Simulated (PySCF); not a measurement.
# From one method to the next for Bi2, part 4 of 4

PySCF 2.14.0; each run moves one setting of the base script, with the edits that it forces. Earlier steps stand in the parts before.

## (6) Pw6b95

Variant 4 changes functional: blyp → pw6b95.

Input file input.py:

```python
from pyscf import gto, dft
from pyscf.geomopt.geometric_solver import optimize

mol = gto.M(
    atom='Bi 0 0 0; Bi 0 0 2.774',
    basis='lanl2dz',
    ecp={'Bi': 'lanl2dz'},
    charge=0,
    spin=0,
    symmetry=True,
    verbose=4,
)
mf = dft.RKS(mol, xc='pw6b95')
mf.kernel()
g = mf.nuc_grad_method()
g.grid_response = True
mol_eq = optimize(g.as_scanner(), maxsteps=30)
print('optimised geometry (angstrom)')
print(mol_eq.tostring('raw'))
print('orbital energies (hartree):', mf.mo_energy[..., max(0, mol.nelec[1]-3):mol.nelec[0]+3].round(4))
```

Command:

```bash
OMP_NUM_THREADS=1 python input.py
```

Log:

```text
PySCF version 2.14.0

[INPUT] verbose = 4
[INPUT] num. atoms = 2
[INPUT] num. electrons = 10
[INPUT] charge = 0
[INPUT] spin (= nelec alpha-beta = 2S) = 0
[INPUT] symmetry True subgroup None
[INPUT] Mole.unit = angstrom
[INPUT] Symbol           X                Y                Z      unit          X                Y                Z       unit  Magmom
[INPUT]  1 Bi     0.000000000000   0.000000000000   0.000000000000 AA    0.000000000000   0.000000000000   0.000000000000 Bohr   0.0
[INPUT]  2 Bi     0.000000000000   0.000000000000   2.774000000000 AA    0.000000000000   0.000000000000   5.242100269543 Bohr   0.0

nuclear repulsion = 4.7690808482336
point group symmetry = Dooh
symmetry origin: [0.         0.         2.62105013]
symmetry axis x: [1. 0. 0.]
symmetry axis y: [0. 1. 0.]
symmetry axis z: [0. 0. 1.]
num. orbitals of irrep A1g = 4
num. orbitals of irrep E1gx = 2
num. orbitals of irrep E1gy = 2
num. orbitals of irrep A1u = 4
num. orbitals of irrep E1uy = 2
num. orbitals of irrep E1ux = 2
number of shells = 8
number of NR pGTOs = 24
number of NR cGTOs = 16
basis = lanl2dz
ecp = {'Bi': 'lanl2dz'}

******** <class 'pyscf.dft.rks_symm.SymAdaptedRKS'> ********
method = SymAdaptedRKS
initial guess = minao
damping factor = 0
level_shift factor = 0
DIIS = <class 'pyscf.scf.diis.CDIIS'>
diis_start_cycle = 1
diis_space = 8
diis_damp = 0
SCF conv_tol = 1e-09
SCF conv_tol_grad = None
SCF max_cycles = 50
direct_scf = True
direct_scf_tol = 1e-13
XC library pyscf.dft.libxc version 7.0.0
    S. Lehtola, C. Steigemann, M. J.T. Oliveira, and M. A.L. Marques.,  SoftwareX 7, 1–5 (2018)
XC functionals = pw6b95
    Y. Zhao and D. G. Truhlar.,  J. Phys. Chem. A 109, 5656 (2005)
radial grids:
    Treutler-Ahlrichs [JCP 102, 346 (1995); DOI:10.1063/1.469408] (M4) radial grids

becke partition: Becke, JCP 88, 2547 (1988); DOI:10.1063/1.454033
pruning grids: <function nwchem_prune>
grids dens level: 3
symmetrized grids: True
atomic radii adjust function: <function treutler_atomic_radii_adjust>
small_rho_cutoff = 0
Freeze 0 electrons in irreps []
    10 free electrons in irreps A1g E1gx E1gy A1u E1uy E1ux
Set gradient conv threshold to 3.16228e-05
Initial guess from minao.
tot grids = 46888
init E= -6.30959578779022
HOMO (E1ux) = -0.0798103368304599  LUMO (E1gy) = -0.0114126684109472  gap/eV = 1.86120
cycle= 1 E= -10.8677097679982  delta_E= -4.56  |g|= 0.159  |ddm|= 3.81
HOMO (E1ux) = -0.248594835059119  LUMO (E1gy) = -0.132680864898441  gap/eV = 3.15418
cycle= 2 E= -10.8868015167278  delta_E= -0.0191  |g|= 0.033  |ddm|= 0.571
HOMO (E1ux) = -0.221456805484387  LUMO (E1gy) = -0.106604594909721  gap/eV = 3.12529
cycle= 3 E= -10.8875395908187  delta_E= -0.000738  |g|= 0.00142  |ddm|= 0.0906
HOMO (E1ux) = -0.22177158089891  LUMO (E1gy) = -0.106530766298182  gap/eV = 3.13586
cycle= 4 E= -10.8875407755052  delta_E= -1.18e-06  |g|= 9.39e-05  |ddm|= 0.00313
HOMO (E1ux) = -0.221773274814892  LUMO (E1gy) = -0.106554354688724  gap/eV = 3.13527
cycle= 5 E= -10.8875407820788  delta_E= -6.57e-09  |g|= 3.14e-06  |ddm|= 0.000217
HOMO (E1ux) = -0.221774397230157  LUMO (E1gy) = -0.106555282783769  gap/eV = 3.13527
cycle= 6 E= -10.8875407820855  delta_E= -6.73e-12  |g|= 4.39e-08  |ddm|= 9.68e-06
HOMO (E1ux) = -0.221774395080808  LUMO (E1gy) = -0.106555278437365  gap/eV = 3.13527
Extra cycle  E= -10.8875407820855  delta_E= -3.55e-15  |g|= 6.41e-09  |ddm|= 1.45e-07
converged SCF energy = -10.8875407820855
Create scanner for <class 'pyscf.grad.rks.Gradients'>
Create scanner for <class 'pyscf.dft.rks_symm.SymAdaptedRKS'>
input.py

Current date and time:

#|     Arguments passed to driver run_optimizer():      |#
logIni                    <dir>
maxiter                   30
----------------------------------------------------------
Custom engine selected.
Bonds will be generated from interatomic distances less than 1.20 times sum of covalent radii
6 internal coordinates being used (instead of 6 Cartesians)
Internal coordinate system (atoms numbered from 1):
Distance 1-2
Translation-X 1-2
Translation-Y 1-2
Translation-Z 1-2
Rotation-A 1-2
Rotation-B 1-2
Rotation-C 1-2
> ===== Optimization Info: ====
> Job type: Energy minimization
> Maximum number of optimization cycles: 30
> Initial / maximum trust radius (Angstrom): 0.100 / 0.300
> Convergence Criteria:
> Will converge when all 5 criteria are reached:
>  |Delta-E| < 1.00e-06
>  RMS-Grad  < 3.00e-04
>  Max-Grad  < 4.50e-04
>  RMS-Disp  < 1.20e-03
>  Max-Disp  < 1.80e-03
> === End Optimization Info ===

Geometry optimization cycle 1
Cartesian coordinates (Angstrom)
 Atom        New coordinates             dX        dY        dZ
  Bi   0.000000   0.000000   0.000000    0.000000  0.000000  0.000000
  Bi   0.000000   0.000000   2.774000    0.000000  0.000000  0.000000

WARN: Unable to to identify input symmetry using original axes.
Different symmetry axes will be used.

WARN: Mole.unit (angstrom) is changed to Bohr

New geometry
   1 Bi     0.000000000000   0.000000000000  -1.387000000000 AA    0.000000000000   0.000000000000  -2.621050134772 Bohr
   2 Bi     0.000000000000   0.000000000000   1.387000000000 AA    0.000000000000   0.000000000000   2.621050134772 Bohr

******** <class 'pyscf.scf.hf.SymAdaptedRKS_Scanner'> ********
method = SymAdaptedRKS_Scanner
initial guess = minao
damping factor = 0
level_shift factor = 0
DIIS = <class 'pyscf.scf.diis.CDIIS'>
diis_start_cycle = 1
diis_space = 8
diis_damp = 0
SCF conv_tol = 1e-09
SCF conv_tol_grad = None
SCF max_cycles = 50
direct_scf = True
direct_scf_tol = 1e-13
XC library pyscf.dft.libxc version 7.0.0
    S. Lehtola, C. Steigemann, M. J.T. Oliveira, and M. A.L. Marques.,  SoftwareX 7, 1–5 (2018)
XC functionals = pw6b95
    Y. Zhao and D. G. Truhlar.,  J. Phys. Chem. A 109, 5656 (2005)
radial grids:
    Treutler-Ahlrichs [JCP 102, 346 (1995); DOI:10.1063/1.469408] (M4) radial grids

becke partition: Becke, JCP 88, 2547 (1988); DOI:10.1063/1.454033
pruning grids: <function nwchem_prune>
grids dens level: 3
symmetrized grids: True
atomic radii adjust function: <function treutler_atomic_radii_adjust>
small_rho_cutoff = 0
Freeze 0 electrons in irreps []
    10 free electrons in irreps A1g E1gx E1gy A1u E1uy E1ux
Set gradient conv threshold to 3.16228e-05
tot grids = 46888
init E= -10.8875407820855
HOMO (E1ux) = -0.221774399709811  LUMO (E1gy) = -0.106555282592381  gap/eV = 3.13527
cycle= 1 E= -10.8875407820856  delta_E= -2.13e-14  |g|= 1.26e-09  |ddm|= 2.41e-08
HOMO (E1ux) = -0.22177439873001  LUMO (E1gy) = -0.106555281772014  gap/eV = 3.13527
Extra cycle  E= -10.8875407820855  delta_E= 2.13e-14  |g|= 2.7e-10  |ddm|= 3.65e-09
converged SCF energy = -10.8875407820855

******** <class 'pyscf.grad.rhf.Gradients_Scanner'> for <class 'pyscf.scf.hf.SymAdaptedRKS_Scanner'> ********
unit = Eh/Bohr
grid_response = True
--------------- SymAdaptedRKS_Scanner gradients ---------------
         x                y                z
0 Bi     0.0000000000     0.0000000000    -0.0343060134
1 Bi     0.0000000000     0.0000000000     0.0343060134
----------------------------------------------
cycle 1: E = -10.8875407821  dE = -10.8875  norm(grad) = 0.048516
Step    0 : Gradient = 3.431e-02/3.431e-02 (rms/max) Energy = -10.8875407821
Hessian Eigenvalues: 5.00000e-02 5.00000e-02 5.00000e-02 ... 5.00000e-02 5.00000e-02 5.42235e-02

Geometry optimization cycle 2
Cartesian coordinates (Angstrom)
 Atom        New coordinates             dX        dY        dZ
  Bi   0.000000   0.000000   0.100000    0.000000  0.000000  1.487000
  Bi   0.000000   0.000000   2.674000    0.000000  0.000000  1.287000
New geometry
   1 Bi     0.000000000000   0.000000000000  -1.286999999997 AA    0.000000000000   0.000000000000  -2.432077522309 Bohr
   2 Bi     0.000000000000   0.000000000000   1.286999999997 AA    0.000000000000   0.000000000000   2.432077522309 Bohr

******** <class 'pyscf.scf.hf.SymAdaptedRKS_Scanner'> ********
method = SymAdaptedRKS_Scanner
initial guess = minao
damping factor = 0
level_shift factor = 0
DIIS = <class 'pyscf.scf.diis.CDIIS'>
diis_start_cycle = 1
diis_space = 8
diis_damp = 0
SCF conv_tol = 1e-09
SCF conv_tol_grad = None
SCF max_cycles = 50
direct_scf = True
direct_scf_tol = 1e-13
XC library pyscf.dft.libxc version 7.0.0
    S. Lehtola, C. Steigemann, M. J.T. Oliveira, and M. A.L. Marques.,  SoftwareX 7, 1–5 (2018)
XC functionals = pw6b95
    Y. Zhao and D. G. Truhlar.,  J. Phys. Chem. A 109, 5656 (2005)
radial grids:
    Treutler-Ahlrichs [JCP 102, 346 (1995); DOI:10.1063/1.469408] (M4) radial grids

becke partition: Becke, JCP 88, 2547 (1988); DOI:10.1063/1.454033
pruning grids: <function nwchem_prune>
grids dens level: 3
symmetrized grids: True
atomic radii adjust function: <function treutler_atomic_radii_adjust>
small_rho_cutoff = 0
Freeze 0 electrons in irreps []
    10 free electrons in irreps A1g E1gx E1gy A1u E1uy E1ux
Set gradient conv threshold to 3.16228e-05
tot grids = 46888
init E= -10.9295905476881
HOMO (E1ux) = -0.205209880670055  LUMO (E1gy) = -0.0711209274368376  gap/eV = 3.64875
cycle= 1 E= -10.8914105336513  delta_E= 0.0382  |g|= 0.0284  |ddm|= 0.12
HOMO (E1ux) = -0.235407160270034  LUMO (E1gy) = -0.0987650425325896  gap/eV = 3.71822
cycle= 2 E= -10.8919183064202  delta_E= -0.000508  |g|= 0.00697  |ddm|= 0.0888
HOMO (E1ux) = -0.231168956351978  LUMO (E1gy) = -0.095461073701726  gap/eV = 3.69280
cycle= 3 E= -10.891950820584  delta_E= -3.25e-05  |g|= 6.69e-05  |ddm|= 0.0181
HOMO (E1ux) = -0.231231845639499  LUMO (E1gy) = -0.0955382895800227  gap/eV = 3.69241
cycle= 4 E= -10.8919508233122  delta_E= -2.73e-09  |g|= 3.66e-06  |ddm|= 0.000218
HOMO (E1ux) = -0.231229600333349  LUMO (E1gy) = -0.0955361925499921  gap/eV = 3.69241
cycle= 5 E= -10.8919508233218  delta_E= -9.54e-12  |g|= 9.54e-08  |ddm|= 1.17e-05
HOMO (E1ux) = -0.231229644291321  LUMO (E1gy) = -0.0955362460229891  gap/eV = 3.69241
Extra cycle  E= -10.8919508233218  delta_E= 7.11e-15  |g|= 1.27e-08  |ddm|= 4.02e-07
converged SCF energy = -10.8919508233218

******** <class 'pyscf.grad.rhf.Gradients_Scanner'> for <class 'pyscf.scf.hf.SymAdaptedRKS_Scanner'> ********
unit = Eh/Bohr
grid_response = True
--------------- SymAdaptedRKS_Scanner gradients ---------------
         x                y                z
0 Bi     0.0000000000     0.0000000000     0.0168259886
1 Bi     0.0000000000     0.0000000000    -0.0168259886
----------------------------------------------
cycle 2: E = -10.8919508233  dE = -0.00441004  norm(grad) = 0.0237955
Step    1 : Displace = 1.000e-01/1.000e-01 (rms/max) Trust = 1.000e-01 (=) Grad = 1.683e-02/1.683e-02 (rms/max) E (change) = -10.8919508233 (-4.410e-03) Quality = 0.485
Hessian Eigenvalues: 5.00000e-02 5.00000e-02 5.00000e-02 ... 5.00000e-02 5.00000e-02 1.35289e-01

Geometry optimization cycle 3
Cartesian coordinates (Angstrom)
 Atom        New coordinates             dX        dY        dZ
  Bi   0.000000   0.000000   0.067093    0.000000  0.000000  1.354093
  Bi   0.000000   0.000000   2.706907    0.000000  0.000000  1.419907
New geometry
   1 Bi     0.000000000000   0.000000000000  -1.319906962302 AA    0.000000000000   0.000000000000  -2.494262668658 Bohr
   2 Bi     0.000000000000   0.000000000000   1.319906962302 AA    0.000000000000   0.000000000000   2.494262668658 Bohr

******** <class 'pyscf.scf.hf.SymAdaptedRKS_Scanner'> ********
method = SymAdaptedRKS_Scanner
initial guess = minao
damping factor = 0
level_shift factor = 0
DIIS = <class 'pyscf.scf.diis.CDIIS'>
diis_start_cycle = 1
diis_space = 8
diis_damp = 0
SCF conv_tol = 1e-09
SCF conv_tol_grad = None
SCF max_cycles = 50
direct_scf = True
direct_scf_tol = 1e-13
XC library pyscf.dft.libxc version 7.0.0
    S. Lehtola, C. Steigemann, M. J.T. Oliveira, and M. A.L. Marques.,  SoftwareX 7, 1–5 (2018)
XC functionals = pw6b95
    Y. Zhao and D. G. Truhlar.,  J. Phys. Chem. A 109, 5656 (2005)
radial grids:
    Treutler-Ahlrichs [JCP 102, 346 (1995); DOI:10.1063/1.469408] (M4) radial grids

becke partition: Becke, JCP 88, 2547 (1988); DOI:10.1063/1.454033
pruning grids: <function nwchem_prune>
grids dens level: 3
symmetrized grids: True
atomic radii adjust function: <function treutler_atomic_radii_adjust>
small_rho_cutoff = 0
Freeze 0 electrons in irreps []
    10 free electrons in irreps A1g E1gx E1gy A1u E1uy E1ux
Set gradient conv threshold to 3.16228e-05
tot grids = 46888
init E= -10.8807854402412
HOMO (E1ux) = -0.235485181559327  LUMO (E1gy) = -0.106521296123049  gap/eV = 3.50929
cycle= 1 E= -10.89265003295  delta_E= -0.0119  |g|= 0.00879  |ddm|= 0.043
HOMO (E1ux) = -0.226653236627018  LUMO (E1gy) = -0.0984232756132811  gap/eV = 3.48931
cycle= 2 E= -10.8926990943902  delta_E= -4.91e-05  |g|= 0.00206  |ddm|= 0.026
HOMO (E1ux) = -0.227885076496455  LUMO (E1gy) = -0.0993757321661377  gap/eV = 3.49692
cycle= 3 E= -10.8927019516515  delta_E= -2.86e-06  |g|= 2.93e-05  |ddm|= 0.00521
HOMO (E1ux) = -0.227856927648213  LUMO (E1gy) = -0.0993428012946607  gap/eV = 3.49705
cycle= 4 E= -10.8927019522125  delta_E= -5.61e-10  |g|= 1.11e-06  |ddm|= 9.1e-05
HOMO (E1ux) = -0.227857762532276  LUMO (E1gy) = -0.099343605440596  gap/eV = 3.49705
Extra cycle  E= -10.8927019522133  delta_E= -8.21e-13  |g|= 1.42e-07  |ddm|= 3.13e-06
converged SCF energy = -10.8927019522133

******** <class 'pyscf.grad.rhf.Gradients_Scanner'> for <class 'pyscf.scf.hf.SymAdaptedRKS_Scanner'> ********
unit = Eh/Bohr
grid_response = True
--------------- SymAdaptedRKS_Scanner gradients ---------------
         x                y                z
0 Bi     0.0000000000     0.0000000000    -0.0039945176
1 Bi     0.0000000000     0.0000000000     0.0039945176
----------------------------------------------
cycle 3: E = -10.8927019522  dE = -0.000751129  norm(grad) = 0.0056491
Step    2 : Displace = 3.291e-02/3.291e-02 (rms/max) Trust = 1.000e-01 (=) Grad = 3.995e-03/3.995e-03 (rms/max) E (change) = -10.8927019522 (-7.511e-04) Quality = 0.718
Hessian Eigenvalues: 5.00000e-02 5.00000e-02 5.00000e-02 ... 5.00000e-02 5.00000e-02 1.67407e-01

Geometry optimization cycle 4
Cartesian coordinates (Angstrom)
 Atom        New coordinates             dX        dY        dZ
  Bi   0.000000   0.000000   0.073406    0.000000  0.000000  1.393313
  Bi   0.000000   0.000000   2.700594    0.000000  0.000000  1.380687
New geometry
   1 Bi     0.000000000000   0.000000000000  -1.313593598039 AA    0.000000000000   0.000000000000  -2.482332139275 Bohr
   2 Bi     0.000000000000   0.000000000000   1.313593598039 AA    0.000000000000   0.000000000000   2.482332139275 Bohr

******** <class 'pyscf.scf.hf.SymAdaptedRKS_Scanner'> ********
method = SymAdaptedRKS_Scanner
initial guess = minao
damping factor = 0
level_shift factor = 0
DIIS = <class 'pyscf.scf.diis.CDIIS'>
diis_start_cycle = 1
diis_space = 8
diis_damp = 0
SCF conv_tol = 1e-09
SCF conv_tol_grad = None
SCF max_cycles = 50
direct_scf = True
direct_scf_tol = 1e-13
XC library pyscf.dft.libxc version 7.0.0
    S. Lehtola, C. Steigemann, M. J.T. Oliveira, and M. A.L. Marques.,  SoftwareX 7, 1–5 (2018)
XC functionals = pw6b95
    Y. Zhao and D. G. Truhlar.,  J. Phys. Chem. A 109, 5656 (2005)
radial grids:
    Treutler-Ahlrichs [JCP 102, 346 (1995); DOI:10.1063/1.469408] (M4) radial grids

becke partition: Becke, JCP 88, 2547 (1988); DOI:10.1063/1.454033
pruning grids: <function nwchem_prune>
grids dens level: 3
symmetrized grids: True
atomic radii adjust function: <function treutler_atomic_radii_adjust>
small_rho_cutoff = 0
Freeze 0 electrons in irreps []
    10 free electrons in irreps A1g E1gx E1gy A1u E1uy E1ux
Set gradient conv threshold to 3.16228e-05
tot grids = 46888
init E= -10.8950669948684
HOMO (E1ux) = -0.226955665782653  LUMO (E1gy) = -0.0971886695042458  gap/eV = 3.53114
cycle= 1 E= -10.8927520381051  delta_E= 0.00231  |g|= 0.00172  |ddm|= 0.00797
HOMO (E1ux) = -0.228724177061595  LUMO (E1gy) = -0.0988120981915955  gap/eV = 3.53509
cycle= 2 E= -10.8927539091011  delta_E= -1.87e-06  |g|= 0.000408  |ddm|= 0.00516
HOMO (E1ux) = -0.228478837185773  LUMO (E1gy) = -0.0986214440232196  gap/eV = 3.53360
cycle= 3 E= -10.8927540207588  delta_E= -1.12e-07  |g|= 5.09e-06  |ddm|= 0.00104
HOMO (E1ux) = -0.228483683764018  LUMO (E1gy) = -0.098627205564168  gap/eV = 3.53357
cycle= 4 E= -10.8927540207753  delta_E= -1.66e-11  |g|= 2.12e-07  |ddm|= 1.6e-05
HOMO (E1ux) = -0.228483526512644  LUMO (E1gy) = -0.0986270563959744  gap/eV = 3.53357
Extra cycle  E= -10.8927540207754  delta_E= -3.73e-14  |g|= 2.79e-08  |ddm|= 6.04e-07
converged SCF energy = -10.8927540207754

******** <class 'pyscf.grad.rhf.Gradients_Scanner'> for <class 'pyscf.scf.hf.SymAdaptedRKS_Scanner'> ********
unit = Eh/Bohr
grid_response = True
--------------- SymAdaptedRKS_Scanner gradients ---------------
         x                y                z
0 Bi     0.0000000000     0.0000000000    -0.0003439537
1 Bi     0.0000000000     0.0000000000     0.0003439537
----------------------------------------------
cycle 4: E = -10.8927540208  dE = -5.20686e-05  norm(grad) = 0.000486424
Step    3 : Displace = 6.313e-03/6.313e-03 (rms/max) Trust = 1.000e-01 (=) Grad = 3.440e-04/3.440e-04 (rms/max) E (change) = -10.8927540208 (-5.207e-05) Quality = 1.093
Hessian Eigenvalues: 5.00000e-02 5.00000e-02 5.00000e-02 ... 5.00000e-02 5.00000e-02 1.52993e-01

Geometry optimization cycle 5
Cartesian coordinates (Angstrom)
 Atom        New coordinates             dX        dY        dZ
  Bi   0.000000   0.000000   0.074001    0.000000  0.000000  1.387595
  Bi   0.000000   0.000000   2.699999    0.000000  0.000000  1.386405
New geometry
   1 Bi     0.000000000000   0.000000000000  -1.312998757094 AA    0.000000000000   0.000000000000  -2.481208052802 Bohr
   2 Bi     0.000000000000   0.000000000000   1.312998757094 AA    0.000000000000   0.000000000000   2.481208052802 Bohr

******** <class 'pyscf.scf.hf.SymAdaptedRKS_Scanner'> ********
method = SymAdaptedRKS_Scanner
initial guess = minao
damping factor = 0
level_shift factor = 0
DIIS = <class 'pyscf.scf.diis.CDIIS'>
diis_start_cycle = 1
diis_space = 8
diis_damp = 0
SCF conv_tol = 1e-09
SCF conv_tol_grad = None
SCF max_cycles = 50
direct_scf = True
direct_scf_tol = 1e-13
XC library pyscf.dft.libxc version 7.0.0
    S. Lehtola, C. Steigemann, M. J.T. Oliveira, and M. A.L. Marques.,  SoftwareX 7, 1–5 (2018)
XC functionals = pw6b95
    Y. Zhao and D. G. Truhlar.,  J. Phys. Chem. A 109, 5656 (2005)
radial grids:
    Treutler-Ahlrichs [JCP 102, 346 (1995); DOI:10.1063/1.469408] (M4) radial grids

becke partition: Becke, JCP 88, 2547 (1988); DOI:10.1063/1.454033
pruning grids: <function nwchem_prune>
grids dens level: 3
symmetrized grids: True
atomic radii adjust function: <function treutler_atomic_radii_adjust>
small_rho_cutoff = 0
Freeze 0 electrons in irreps []
    10 free electrons in irreps A1g E1gx E1gy A1u E1uy E1ux
Set gradient conv threshold to 3.16228e-05
tot grids = 46888
init E= -10.8929722722401
HOMO (E1ux) = -0.228400153555931  LUMO (E1gy) = -0.0984247961529917  gap/eV = 3.53681
cycle= 1 E= -10.8927543810986  delta_E= 0.000218  |g|= 0.000161  |ddm|= 0.000756
HOMO (E1ux) = -0.228565578866531  LUMO (E1gy) = -0.098576544790002  gap/eV = 3.53718
cycle= 2 E= -10.8927543976284  delta_E= -1.65e-08  |g|= 3.83e-05  |ddm|= 0.000485
HOMO (E1ux) = -0.228542560681367  LUMO (E1gy) = -0.0985586838560054  gap/eV = 3.53704
cycle= 3 E= -10.892754398614  delta_E= -9.86e-10  |g|= 4.9e-07  |ddm|= 9.74e-05
HOMO (E1ux) = -0.228543084275422  LUMO (E1gy) = -0.0985592937781526  gap/eV = 3.53704
Extra cycle  E= -10.8927543986142  delta_E= -1.63e-13  |g|= 7.57e-08  |ddm|= 1.71e-06
converged SCF energy = -10.8927543986142

******** <class 'pyscf.grad.rhf.Gradients_Scanner'> for <class 'pyscf.scf.hf.SymAdaptedRKS_Scanner'> ********
unit = Eh/Bohr
grid_response = True
--------------- SymAdaptedRKS_Scanner gradients ---------------
         x                y                z
0 Bi     0.0000000000     0.0000000000     0.0000080691
1 Bi     0.0000000000     0.0000000000    -0.0000080691
----------------------------------------------
cycle 5: E = -10.8927543986  dE = -3.77839e-07  norm(grad) = 1.14114e-05
Step    4 : Displace = 5.948e-04/5.948e-04 (rms/max) Trust = 1.414e-01 (+) Grad = 8.069e-06/8.069e-06 (rms/max) E (change) = -10.8927543986 (-3.778e-07) Quality = 0.977
Hessian Eigenvalues: 5.00000e-02 5.00000e-02 5.00000e-02 ... 5.00000e-02 5.00000e-02 1.52993e-01
Converged! =D

    #| If this code has benefited your research, please support us by citing: |#
    #| Wang, L.-P.; Song, C.C. (2016) "Geometry optimization made simple with |#
    #| translation and rotation coordinates", J. Chem, Phys. 144, 214108.     |#
    #|                                     |#
optimised geometry (angstrom)
Bi          0.00000000        0.00000000       -1.31299876
Bi          0.00000000        0.00000000        1.31299876
orbital energies (hartree): [-0.2498 -0.2218 -0.2218 -0.1066 -0.1066 -0.021 ]
```

Run time: 4.5 s. Hardware: 1 thread of Arm Neoverse V1, shared host.

Outcome: at the starting geometry E(SCF) = -10.887541 Eh, 6 cycles, optimised bond 2.626 Å in 5 steps; the optimisation lowers the energy by 0.142 eV.

Along the way:

| step | energy from step 1 (hartree) |
| --- | --- |
| 1 | 0.000000 |
| 2 | -0.004410 |
| 3 | -0.005161 |
| 4 | -0.005213 |
| 5 | -0.005214 |

The bond:

| bond | before (Å) | after (Å) | change (Å) |
| --- | --- | --- | --- |
| Bi1–Bi2 | 2.774 | 2.626 | -0.148 |

## (7) Side by side

The summary covers parts 1 to 4.

| run | E(SCF) (hartree) | from base (eV) | cycles | gap (eV) | after the SCF |
| --- | --- | --- | --- | --- | --- |
| base | -10.879615 | 0 | 6 | 1.78 | bond 2.662 Å, -0.072 eV |
| MP2 (RHF) | -10.556057 | not comparable | 6 | 6.60 | MP2 correlation -3.260 eV |
| UKS | -10.879615 | 0.0000 | 6 | 1.78 | bond 2.662 Å, -0.072 eV |
| ROKS | -10.879615 | 0.0000 | 6 | n/a | bond 2.662 Å, -0.072 eV |
| pw6b95 | -10.887541 | not comparable | 6 | 3.13 | bond 2.626 Å, -0.142 eV |

SCF columns refer to the geometry typed in the script.

Wall time on 1 thread of Arm Neoverse V1, shared host, start-up included: base 3.9 s; MP2 (RHF) 0.82 s; UKS 5.2 s; ROKS 5.6 s; pw6b95 4.5 s.

**Reading.** The SCF energy stays the same, to the digits that matter, with UKS or ROKS. The gap between the frontier levels is 1.8 eV with blyp (0 % exact exchange) and 3.1 eV with pw6b95 (28 %): exact exchange opens it. A lower total energy from another functional means nothing by itself. With UKS, ROKS the path hardly changes: 6 cycles against 6.
